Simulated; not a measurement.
Geometry optimisation, DFT r2SCAN-D3(BJ), scalar-relativistic, plane waves, PAW.

The input (input.yaml):

```yaml
crystal:
  lattice:
    - [-3.237351, -5.607256, 0.0]
    - [4.856027, -2.803628, 0.0]
    - [0.0, 0.0, 5.222061]
  atoms:
    - { symbol: Zn, position: [0.50000008, 0.66666665, 0.50059173] }
    - { symbol: Zn, position: [0.50000005, 0.33333333, 0.0005917] }
    - { symbol: O, position: [0.50000008, 0.66666665, 0.87971835] }
    - { symbol: O, position: [0.50000005, 0.33333333, 0.37971832] }
    - { symbol: Zn, position: [0.25000003, 0.16666667, 0.50059173] }
    - { symbol: Zn, position: [0.25000007, 0.8333333, 0.0005917] }
    - { symbol: O, position: [0.25000003, 0.16666667, 0.87971835] }
    - { symbol: O, position: [0.25000007, 0.8333333, 0.37971832] }
    - { symbol: Zn, position: [4.0e-08, 0.66666664, 0.50059173] }
    - { symbol: Zn, position: [2.0e-08, 0.33333331, 0.0005917] }
    - { symbol: O, position: [4.0e-08, 0.66666664, 0.87971835] }
    - { symbol: O, position: [2.0e-08, 0.33333331, 0.37971832] }
    - { symbol: Zn, position: [0.75000006, 0.16666669, 0.50059173] }
    - { symbol: Zn, position: [0.7500001, 0.83333331, 0.0005917] }
    - { symbol: O, position: [0.75000006, 0.16666669, 0.87971835] }
    - { symbol: O, position: [0.7500001, 0.83333331, 0.37971832] }
    - { symbol: F, position: [0.2564517, 0.50608117, 0.18768504] }
total_charge: -1
basis:
  ecutwfc: 500.0
kpoints:
  mp_grid: { grid: [2, 3, 3] }
hamiltonian:
  xc: r2scan
  dispersion: d3bj
  pseudopotentials: { kind: paw, paw: { folder: soft_1 } }
scf:
  occupations: { method: gaussian, width: 0.02 }
  lower_state_search: "off"
relax:
  f_tol: 0.03
  max_steps: 60
  adjacent_minimum: "off"
```

Launched with:

```bash
$ dft run input.yaml --threads 4 --pin off --max-ram 10240MiB --backend cpu --events-out ev --progress --plain --runs-dir out
```

Where does it end, and by what steps?

The run converged. Limits of this set-up: a small cell, in which the defect meets its images, a typed lattice constant that wasn't relaxed here, charged cell in a uniform background, uncorrected. After 4 steps the energy has fallen by 1.317 eV; O8 moved furthest, 0.18 Å.

```tsv
step	energy less start (eV)	largest force component (eV/Å)	accepted
0	0.0000	2.843	yes
1	-1.1487	0.737	yes
2	-1.3048	0.163	yes
3	-1.3146	0.077	yes
4	-1.3167	0.014	yes
```

```xyz
17
Lattice="-3.2374 -5.6073 0.0000 4.8560 -2.8036 0.0000 0.0000 0.0000 5.2221" Properties=species:S:1:pos:R:3
Zn 1.638 -4.636 2.546
Zn 0.016 -3.732 0.039
O 1.606 -4.748 4.495
O -0.109 -3.821 2.099
Zn 0.110 -1.936 2.618
Zn 3.213 -3.727 -0.031
O -0.068 -1.833 4.566
O 3.385 -3.826 2.040
Zn 3.213 -1.908 2.546
Zn 1.619 -0.956 0.040
O 3.294 -1.824 4.495
O 1.633 -0.803 2.099
Zn -1.719 -4.618 2.729
Zn 1.613 -6.541 -0.016
O -1.606 -4.683 4.698
O 1.579 -6.522 1.945
F 1.633 -2.815 0.848
```

Whether the end is a true minimum wasn't checked by a vibrational analysis.

The run took 38 s on 4 threads of Intel(R) Xeon(R) 6975P-C (Granite Rapids), with other jobs on the host, peak memory 1.1 GiB.
